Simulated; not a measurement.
# CaPb: elastic constants, part 2 of 4

Aim: the elastic tensor from the stress of slightly strained cells, and the moduli that follow. Runs: cell and atoms relaxed (PAW); reference run (PAW); ions clamped (PAW); cell relaxed at 10 GPa (PAW); at 10 GPa (PAW); strain amplitude 0.0002 (PAW).

DFT r²SCAN. The steps go on from the part before.

**4. Ions clamped, PAW**

input.yaml reads:

```yaml
crystal:
  lattice:
    - [3.56723912631, 0.0, 0.0]
    - [0.0, 3.56723912631, 0.0]
    - [0.0, 0.0, 4.61835292273]
  atoms:
    - { symbol: Ca, position: [0.0, 0.0, 0.0] }
    - { symbol: Pb, position: [0.5, 0.5, 0.5] }
kpoints:
  mp_grid: { grid: [12, 12, 10] }
scf:
  occupations: { method: fermi_dirac, width: 0.08 }
hamiltonian:
  xc: r2scan
  pseudopotentials: { kind: paw }
elastic:
  mode: clamped_ion
  stencil: two_point
  amplitude: 0.003
```

Run with:

```sh
dft run input.yaml --threads 1 --pin off --max-ram 2560MiB --backend cpu --events-out ev --progress --plain --runs-dir out
```

Standard output:

```text
Engine: dft
Pseudopotentials: kind: paw
Pseudopotential: Ca, paw, valence charge 10, recommended cutoff 500 eV (meta_gga), Ca.paw
Pseudopotential: Pb, paw, valence charge 14, recommended cutoff 500 eV (meta_gga), Pb.paw
Functional definition: r2SCAN
  parameter k0 = 0.174
  parameter k1 = 0.065
  parameter a1 = 4.9479
  exchange = r2scan_x(k0 = k0, k1 = k1, a1 = a1)
  correlation = r2scan_c
Crystal: 2 atoms, lattice volume = 58.769 Å³
Basis set: ecut = 500 eV, 1513 PW (Γ), exchange–correlation on 108×108×144 points (64 copies of the dense FFT grid, shifted against one another)
Bands: 16, of which v1, the nominal top of the filled ones, is band 12 counted from 1 (11 counted from 0)
Symmetry: 16 space group operations
Space group: P4/mmm (ITA 123), of the structure as read, at distance tolerance 3.9e-5 Å
k-points: 168 of 1440
Non-local potential: Ca, projectors of the file, l = 0: 3, l = 1: 2, l = 2: 2
Non-local potential: Pb, projectors of the file, l = 0: 2, l = 1: 2, l = 2: 2, l = 3: 2
PAW form: soft (Blöchl's): semilocal exchange-correlation on the pseudo side does not see the compensation charge
PAW frozen core: Ca, regenerated for the run's functional (the file was generated under x = pbe(κ = 0.804, μ = 0.2195149727645171), c = pbe(β = 0.06672455060314922))
PAW frozen core: Pb, regenerated for the run's functional (the file was generated under x = pbe(κ = 0.804, μ = 0.2195149727645171), c = pbe(β = 0.06672455060314922))
PAW one-centre angular grid: Ca, 302 points (default); XC on 160 Gauss nodes
PAW one-centre angular grid: Pb, 590 points (default); XC on 160 Gauss nodes
Initial density: superposition of atomic densities (neutral atoms: chi_scale 0, normalization atom), corrected by the library's trained network
Initial wavefunctions: pseudopotential atomic-orbital guess
Functional: x = r2scan, c = r2scan; τ floored in thin density (d = 2e-4 eV/Å³)
SCF iter   1: F=—  HF=-13743.807688 eV  |F-HF|=—  |Δ(HF+E_count)|=         —  Δρ=7.44e-3  dr2=4.64e-2  dr2_τ=8.56e-3  ethr=1.77e-3  ⟨swp⟩=7.9  Hψ=17534  notcnv=0
preconditioner: auto → Kerker (q_TF=auto, 2.350 Å⁻¹)  [metal: Δε(μ)=0.107 eV  Ē_g=15.159 eV  σ=0.080 eV  W_gap=0.31  n_scr=14 (ndim 8)  ℏωp=19.4 eV  f_vac=0.000  D(μ)=0.52/eV (n_scr^D=0)]
SCF iter   2: F=—  HF=-13743.858320 eV  |F-HF|=—  |Δ(HF+E_count)|=   5.06e-2  Δρ=4.26e-3  dr2=2.08e-2  dr2_τ=1.81e-4  ethr=1.93e-4  ⟨swp⟩=2.0  Hψ=5257  notcnv=0
SCF iter   3: F=—  HF=-13743.853973 eV  |F-HF|=—  |Δ(HF+E_count)|=   4.35e-3  Δρ=1.10e-3  dr2=1.81e-3  dr2_τ=6.82e-5  ethr=8.68e-5  ⟨swp⟩=2.9  Hψ=5104  notcnv=0
SCF iter   4: F=—  HF=-13743.853956 eV  |F-HF|=—  |Δ(HF+E_count)|=   1.74e-5  Δρ=3.42e-4  dr2=9.15e-5  dr2_τ=2.46e-6  ethr=7.55e-6  ⟨swp⟩=2.3  Hψ=3467  notcnv=0
SCF iter   5: F=—  HF=-13743.853980 eV  |F-HF|=—  |Δ(HF+E_count)|=   2.40e-5  Δρ=9.74e-5  dr2=6.57e-6  dr2_τ=2.40e-7  ethr=3.81e-7  ⟨swp⟩=2.8  Hψ=4648  notcnv=0
SCF iter   6: F=—  HF=-13743.853981 eV  |F-HF|=—  |Δ(HF+E_count)|=   1.03e-6  Δρ=2.62e-5  dr2=3.17e-7  dr2_τ=3.08e-8  ethr=2.74e-8  ⟨swp⟩=2.0  Hψ=3210  notcnv=0
SCF iter   7: F=—  HF=-13743.853984 eV  |F-HF|=—  |Δ(HF+E_count)|=   3.54e-6  Δρ=8.57e-6  dr2=4.75e-8  dr2_τ=1.83e-9  ethr=1.32e-9  ⟨swp⟩=2.6  Hψ=4591  notcnv=0
SCF iter   8: F=—  HF=-13743.853985 eV  |F-HF|=—  |Δ(HF+E_count)|=   4.10e-8  Δρ=1.54e-6  dr2=2.54e-9  dr2_τ=3.38e-11  ethr=1.98e-10  ⟨swp⟩=3.0  Hψ=4651  notcnv=0
SCF iter   9: F=—  HF=-13743.853985 eV  |F-HF|=—  |Δ(HF+E_count)|=   1.83e-9  Δρ=5.03e-7  dr2=4.08e-10  dr2_τ=4.92e-12  ethr=1.06e-11  ⟨swp⟩=3.0  Hψ=4829  notcnv=0
SCF iter  10: F=—  HF=-13743.853985 eV  |F-HF|=—  |Δ(HF+E_count)|=  6.73e-11  Δρ=2.08e-7  dr2=3.13e-11  dr2_τ=1.97e-12  ethr=1.70e-12  ⟨swp⟩=3.0  Hψ=4709  notcnv=0
[... 2 lines left out ...]
the search or the solves at the SCF's close seem to have found levels that the self-consistency loop had missed (the run counts 3). By its estimate they hold under 1e-12 electrons; where the run keeps them, the occupations were computed again with them
SCF 1 converged in 12 iterations: F = -13743.853985 eV  dr2 = 8.73e-14
Initial density: handed on by an earlier stage of this run
Initial wavefunctions: those handed on with the density
[... 2 lines left out ...]
preconditioner: auto → Kerker (q_TF=auto, 2.350 Å⁻¹)  [metal: Δε(μ)=0.042 eV  Ē_g=14.856 eV  σ=0.080 eV  W_gap=0.13  n_scr=14 (ndim 8)  ℏωp=19.4 eV  f_vac=0.000  D(μ)=0.51/eV (n_scr^D=0)]
[... 1 line left out ...]
SCF 2 converged in 2 iterations: F = -13743.853985 eV  dr2 = 4.42e-14
Crystal: 2 atoms, lattice volume = 58.593 Å³
Symmetry: 8 space group operations
k-points: 294 of 1440
[... 2 lines left out ...]
preconditioner: auto → Kerker (q_TF=auto, 2.351 Å⁻¹)  [metal: Δε(μ)=0.020 eV  Ē_g=14.862 eV  σ=0.080 eV  W_gap=0.06  n_scr=14 (ndim 8)  ℏωp=19.4 eV  f_vac=0.000  D(μ)=0.50/eV (n_scr^D=0)]
[... 9 lines left out ...]
SCF 3 converged in 10 iterations: F = -13743.853836 eV  dr2 = 9.26e-14
Crystal: 2 atoms, lattice volume = 58.946 Å³
Basis set: ecut = 500 eV, 1529 PW (Γ), exchange–correlation on 108×108×144 points (64 copies of the dense FFT grid, shifted against one another)
[... 2 lines left out ...]
preconditioner: auto → Kerker (q_TF=auto, 2.349 Å⁻¹)  [metal: Δε(μ)=0.045 eV  Ē_g=14.849 eV  σ=0.080 eV  W_gap=0.14  n_scr=14 (ndim 8)  ℏωp=19.3 eV  f_vac=0.000  D(μ)=0.52/eV (n_scr^D=0)]
[... 6 lines left out ...]
SCF 4 converged in 7 iterations: F = -13743.853853 eV  dr2 = 9.20e-14
Basis set: ecut = 500 eV, 1489 PW (Γ), exchange–correlation on 108×108×144 points (64 copies of the dense FFT grid, shifted against one another)
[... 2 lines left out ...]
preconditioner: auto → Kerker (q_TF=auto, 2.351 Å⁻¹)  [metal: Δε(μ)=0.062 eV  Ē_g=14.859 eV  σ=0.080 eV  W_gap=0.19  n_scr=14 (ndim 8)  ℏωp=19.4 eV  f_vac=0.000  D(μ)=0.52/eV (n_scr^D=0)]
[... 9 lines left out ...]
SCF 5 converged in 10 iterations: F = -13743.853812 eV  dr2 = 2.30e-14
[... 2 lines left out ...]
preconditioner: auto → Kerker (q_TF=auto, 2.349 Å⁻¹)  [metal: Δε(μ)=0.020 eV  Ē_g=14.846 eV  σ=0.080 eV  W_gap=0.06  n_scr=14 (ndim 8)  ℏωp=19.3 eV  f_vac=0.000  D(μ)=0.50/eV (n_scr^D=0)]
[... 6 lines left out ...]
SCF 6 converged in 7 iterations: F = -13743.853858 eV  dr2 = 4.17e-14
Symmetry: 4 space group operations
k-points: 434 of 1440
[... 2 lines left out ...]
preconditioner: auto → Kerker (q_TF=auto, 2.350 Å⁻¹)  [metal: Δε(μ)=0.037 eV  Ē_g=14.856 eV  σ=0.080 eV  W_gap=0.12  n_scr=14 (ndim 8)  ℏωp=19.4 eV  f_vac=0.000  D(μ)=0.51/eV (n_scr^D=0)]
[... 8 lines left out ...]
SCF 7 converged in 9 iterations: F = -13743.853952 eV  dr2 = 5.56e-14
[... 2 lines left out ...]
preconditioner: auto → Kerker (q_TF=auto, 2.350 Å⁻¹)  [metal: Δε(μ)=0.038 eV  Ē_g=14.856 eV  σ=0.080 eV  W_gap=0.12  n_scr=14 (ndim 8)  ℏωp=19.4 eV  f_vac=0.000  D(μ)=0.51/eV (n_scr^D=0)]
[... 5 lines left out ...]
SCF 8 converged in 6 iterations: F = -13743.853952 eV  dr2 = 2.81e-14
k-points: 258 of 1440
[... 2 lines left out ...]
preconditioner: auto → Kerker (q_TF=auto, 2.350 Å⁻¹)  [metal: Δε(μ)=0.018 eV  Ē_g=14.861 eV  σ=0.080 eV  W_gap=0.06  n_scr=14 (ndim 8)  ℏωp=19.4 eV  f_vac=0.000  D(μ)=0.51/eV (n_scr^D=0)]
[... 7 lines left out ...]
SCF iter   9: F=—  HF=-13743.853957 eV  |F-HF|=—  |Δ(HF+E_count)|=  5.46e-12  Δρ=3.12e-8  dr2=5.71e-13  dr2_τ=2.87e-14  ethr=7.96e-14 (applied; sched 1.00e-12)  ⟨swp⟩=2.0  Hψ=6062  notcnv=0
SCF iter  10: F=-13743.853957 eV  HF=-13743.853957 eV  |F-HF|=1.27e-11  |Δ(HF+E_count)|=  1.82e-12  Δρ=1.87e-9  dr2=1.64e-15  dr2_τ=1.16e-16  ethr=1.00e-12  ⟨swp⟩=4.7  Hψ=14716  notcnv=0
SCF 9 converged in 10 iterations: F = -13743.853957 eV  dr2 = 1.64e-15
iter 1 solved again at ethr=3.50e-12 eV; its pass at ethr=3.10e-3 eV (dr2=8.40e-10 eV) is discarded
SCF iter   1: F=—  HF=-13743.853957 eV  |F-HF|=—  |Δ(HF+E_count)|=         —  Δρ=1.70e-6  dr2=7.80e-10  dr2_τ=8.06e-10  ethr=3.50e-12  ⟨swp⟩=3.0  Hψ=31228  notcnv=0
preconditioner: auto → Kerker (q_TF=auto, 2.350 Å⁻¹)  [metal: Δε(μ)=0.017 eV  Ē_g=14.861 eV  σ=0.080 eV  W_gap=0.05  n_scr=14 (ndim 8)  ℏωp=19.4 eV  f_vac=0.000  D(μ)=0.51/eV (n_scr^D=0)]
SCF iter   2: F=—  HF=-13743.853957 eV  |F-HF|=—  |Δ(HF+E_count)|=   2.45e-8  Δρ=9.13e-7  dr2=2.89e-10  dr2_τ=9.27e-11  ethr=3.25e-12  ⟨swp⟩=2.0  Hψ=7298  notcnv=0
SCF iter   3: F=—  HF=-13743.853957 eV  |F-HF|=—  |Δ(HF+E_count)|=   7.05e-9  Δρ=2.57e-7  dr2=7.79e-11  dr2_τ=2.46e-12  ethr=1.20e-12  ⟨swp⟩=2.0  Hψ=5003  notcnv=0
SCF iter   4: F=—  HF=-13743.853957 eV  |F-HF|=—  |Δ(HF+E_count)|=  1.20e-10  Δρ=1.80e-7  dr2=2.12e-11  dr2_τ=2.80e-12  ethr=3.25e-13 (applied; sched 1.00e-12)  ⟨swp⟩=2.0  Hψ=4815  notcnv=0
SCF iter   5: F=—  HF=-13743.853957 eV  |F-HF|=—  |Δ(HF+E_count)|=  1.95e-10  Δρ=5.25e-8  dr2=3.68e-12  dr2_τ=6.61e-14  ethr=8.84e-14 (applied; sched 1.00e-12)  ⟨swp⟩=2.0  Hψ=4884  notcnv=0
SCF iter   6: F=—  HF=-13743.853957 eV  |F-HF|=—  |Δ(HF+E_count)|=  7.28e-12  Δρ=1.62e-8  dr2=3.10e-13  dr2_τ=7.75e-15  ethr=1.53e-14 (applied; sched 1.00e-12)  ⟨swp⟩=2.0  Hψ=4901  notcnv=0
SCF iter   7: F=-13743.853957 eV  HF=-13743.853957 eV  |F-HF|=5.46e-12  |Δ(HF+E_count)|=  1.82e-12  Δρ=5.02e-9  dr2=1.98e-14  dr2_τ=5.95e-16  ethr=1.00e-12  ⟨swp⟩=4.3  Hψ=14337  notcnv=0
SCF 10 converged in 7 iterations: F = -13743.853957 eV  dr2 = 1.98e-14
SCF converged after 2 iterations
Free energy (F): -13743.853985 eV
Harris-Foulkes:  -13743.853985 eV  (|F-HF|=5.46e-12)
Internal energy: -13743.842645 eV  (E = F + TS)
E sigma→0 (E₀):  -13743.848315 eV
Entropy (-TS):   -0.011340 eV (-5.670 meV/atom)
Fermi energy:    9.569600 eV
--- Per-component energies (eV) ---
  E_band       = -196.029602
  E_kinetic    = 568.796671
  E_local      = -1774.023845  (includes V_loc(G=0)·N_el)
  E_nonlocal   = 413.311993
  E_hartree    = 661.220609
  E_xc         = -344.064500
  E_vxc        = -338.387667  (∫ρ·V_xc dr)
  E_paw        = -11300.970613  (= ΣΔE_a)
  E_vpaw       = -410.694862  (= ΣTr[D̂ρ^β])
  E_aug_tail   = 0.000015  (compensation charges beyond the density's cutoff)
  E_vtau       = 22.526876  (kinetic-family band-sum trace: ∫τ·v_τ [+ j·A + Jᵃ·Aᵃ] dr)
  E_ewald      = -1968.857812
  E_core_change = 0.744837  (= ΣΔE_core)
  E_smearing   = -0.011340  (= −TS)
  E_closure    = 0.000000  (closes the sum)
  Σ components = -13743.853985   (vs F -13743.853985, Δ=0.00e0)
--- Forces (eV/Å), atoms counted from 1 ---
  atom   1  Ca     0.00000000     0.00000000     0.00000000
  atom   2  Pb     0.00000000     0.00000000     0.00000000
  max |Σ_I F_I| component: 1.01e-28 eV/Å
--- Stress (GPa, compression-positive) ---
        0.006652       0.000000       0.000000
        0.000000       0.006652       0.000000
        0.000000       0.000000       0.020580
  P = ⅓ Tr σ = 0.0113 GPa (0.113 kbar)
--- Band table (eV; the first three rows and the last of 168) ---
  k-point 0: bands = ["-33.9080", "-14.0174", "-13.9763", "-13.9763", "-7.8342", "-7.6442", "-7.5895", "-7.5722", "-7.5722", "-0.9596", "8.7082", "9.7670", "10.9858", "13.0149", "13.0149", "13.6250"]
  k-point 1: bands = ["-33.9080", "-14.0198", "-13.9764", "-13.9764", "-7.8340", "-7.6418", "-7.5895", "-7.5719", "-7.5719", "-0.9101", "7.9160", "10.5181", "10.9943", "12.6870", "12.6870", "14.0504"]
  k-point 2: bands = ["-33.9078", "-14.0258", "-13.9766", "-13.9766", "-7.8336", "-7.6356", "-7.5894", "-7.5713", "-7.5713", "-0.7733", "6.8557", "11.0171", "11.4227", "12.2711", "12.2711", "14.2728"]
  k-point 167: bands = ["-33.8778", "-14.1396", "-14.1396", "-13.9886", "-7.7534", "-7.6487", "-7.6487", "-7.4789", "-7.4585", "2.8603", "7.2062", "7.2062", "7.6976", "13.2255", "13.2528", "13.2528"]
--- Elastic constants: 4 strain directions × 2 members + reference (group order 16) ---
  dense FFT box of the reference and of every strained cell: 27×27×36
  strains applied: 11, 33, 23, 12; error gains: componentwise 1.00 (the most a stress slope's error grows in a printed constant), spectral 1.41 (1 for all six strains in a standard setting)
  C = ∂σ_k/∂η_j (tension-positive GPa; Voigt order 11 22 33 23 13 12):
        84.573      6.019     20.795      0.000      0.000     -0.000
         6.019     84.573     20.795      0.000      0.000     -0.000
        20.809     20.809     90.661      0.000      0.000     -0.000
         0.000      0.000      0.000     19.545      0.000      0.000
         0.000      0.000      0.000      0.000     19.545      0.000
        -0.000      0.000     -0.000      0.000      0.000     16.679
  reference stress σ⁰ (GPa):     -0.007     -0.007     -0.021     -0.000     -0.000     -0.000
  C* (energy form; C + prestress term) asymmetry max|C*_kj − C*_jk| = 7.499e-4 GPa — a small one proves nothing (zero by symmetry where the batch's group is 432, −43m or m−3m); a large one is finite-difference/SCF noise where every solve meets its electron count
  moduli (Voigt/Reuss/Hill, GPa): K = 39.45/38.94/39.19   G = 25.30/22.73/24.02   E = 59.83   ν = 0.246
  mechanically stable: yes (min eigenvalue of sym C = 16.68 GPa)
  strain η (Voigt 11):  stress-route row diagonal C_11 = 84.57 GPa, energy-path curvature d²(F+E_count+ΔE)/dδ²/Ω₀ = 84.58 GPa
         δ    σ_11 (GPa)             F (eV)   n_scf  n_hpsi   n_pw
    -3.000e-3      -0.2642      -13743.8538364      10  121629   1521
     3.000e-3       0.2432      -13743.8538535       7   91979   1529
  strain η (Voigt 33):  stress-route row diagonal C_33 = 90.66 GPa, energy-path curvature d²(F+E_count+ΔE)/dδ²/Ω₀ = 90.67 GPa
         δ    σ_33 (GPa)             F (eV)   n_scf  n_hpsi   n_pw
    -3.000e-3      -0.2934      -13743.8538118      10   67699   1514
     3.000e-3       0.2505      -13743.8538575       7   53207   1525
  strain η (Voigt 23):  stress-route row diagonal C_44 = 19.54 GPa, energy-path curvature d²(F+E_count+ΔE)/dδ²/Ω₀ = 19.55 GPa
         δ    σ_23 (GPa)             F (eV)   n_scf  n_hpsi   n_pw
    -3.000e-3      -0.0586      -13743.8539522       9  156927   1521
     3.000e-3       0.0586      -13743.8539522       6  131579   1521
  strain η (Voigt 12):  stress-route row diagonal C_66 = 16.68 GPa, energy-path curvature d²(F+E_count+ΔE)/dδ²/Ω₀ = 16.68 GPa
         δ    σ_12 (GPa)             F (eV)   n_scf  n_hpsi   n_pw
    -3.000e-3      -0.0500      -13743.8539569      10   96709   1525
     3.000e-3       0.0500      -13743.8539569       7   77146   1525
```

Wall time 3.3 min (1 thread of Intel Xeon Platinum 8488C (Sapphire Rapids), shared host); peak memory 0.88 GiB.

C in GPa (Voigt order xx, yy, zz, yz, xz, xy):

```
84.6  6.0 20.8  0.0  0.0  0.0
 6.0 84.6 20.8  0.0  0.0  0.0
20.8 20.8 90.7  0.0  0.0  0.0
 0.0  0.0  0.0 19.5  0.0  0.0
 0.0  0.0  0.0  0.0 19.5  0.0
 0.0  0.0  0.0  0.0  0.0 16.7
```

(Continued in part 3 of 4.)
